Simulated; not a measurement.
Write a Python script for the DFT code, driven from Python that makes a convergence test of the plane-wave cutoff of BaTiO₃, space group R3m. Use (first run): LDA, PAW, cutoff 300 eV, 4×4×4 k-points, fixed occupations. The script varies cutoff (eV): 300, 350, 400, 450.

The script reads `batio3.cif`:
```cif
data_BaTiO3
_cell_length_a 4.004200
_cell_length_b 4.004200
_cell_length_c 4.004200
_cell_angle_alpha 89.83700
_cell_angle_beta 89.83700
_cell_angle_gamma 89.83700
_symmetry_space_group_name_H-M 'P 1'
_symmetry_Int_Tables_number 1
loop_
_symmetry_equiv_pos_as_xyz
'x, y, z'
loop_
_atom_site_label
_atom_site_type_symbol
_atom_site_fract_x
_atom_site_fract_y
_atom_site_fract_z
Ba1 Ba    0.000000    0.000000    0.000000
Ti2 Ti    0.484500    0.484500    0.484500
O3 O    0.508600    0.508600    0.017500
O4 O    0.017500    0.508600    0.508600
O5 O    0.508600    0.017500    0.508600
```

Script `ecut_batio3.py`:
```python
"""Cutoff test for BaTiO3."""

import warnings

import dft as az
from ase.io import read
import pandas as pd


def main() -> None:
    warnings.simplefilter("ignore", az.DeckWarning)

    atoms = read("batio3.cif")
    cell = az.Crystal.from_ase(atoms)

    model = cell.calculation().functional(az.Functional.LDA).kpoints(4, 4, 4).occupations("fixed")

    rows = []
    for value in [300, 350, 400, 450]:
        report = model.basis(value).run(threads=1).report
        rows.append((value, report["free_energy_ev"] / len(report["lattice"]["sites"]), report["n_iterations"], report["n_pw"]))

    table = pd.DataFrame(rows, columns=["cutoff (eV)", "F/atom (eV)", "iterations", "plane waves"])
    print(table.round(5).to_string(index=False))

    # the last row is the reference
    for row in rows[:-1]:
        shift = 1000 * (row[1] - rows[-1][1])
        print(f"{row[0]}: {shift:+.2f} meV/atom" + ("  (within 2 meV)" if abs(shift) < 2 else ""))


if __name__ == "__main__":
    main()
```

```console
$ python ecut_batio3.py
 cutoff (eV)  F/atom (eV)  iterations  plane waves
         300  -1980.54329           7          745
         350  -1980.82399           7          949
         400  -1980.88274           7         1189
         450  -1980.89308           8         1359
300: +349.79 meV/atom
350: +69.09 meV/atom
400: +10.33 meV/atom
```

Reading the output:
- The run is spin-unpolarised.
- The starting cell is as deposited in a crystallographic database; the results hold for this polymorph, which needn't be the stable one.
- Shifts are counted from the last row, which is itself no proven limit.
- The script silences the warnings on its input, which a real study should read.
- Run time: 6.5 s on 1 thread of Arm Neoverse V2, with other jobs on the host, peak memory 0.47 GiB.
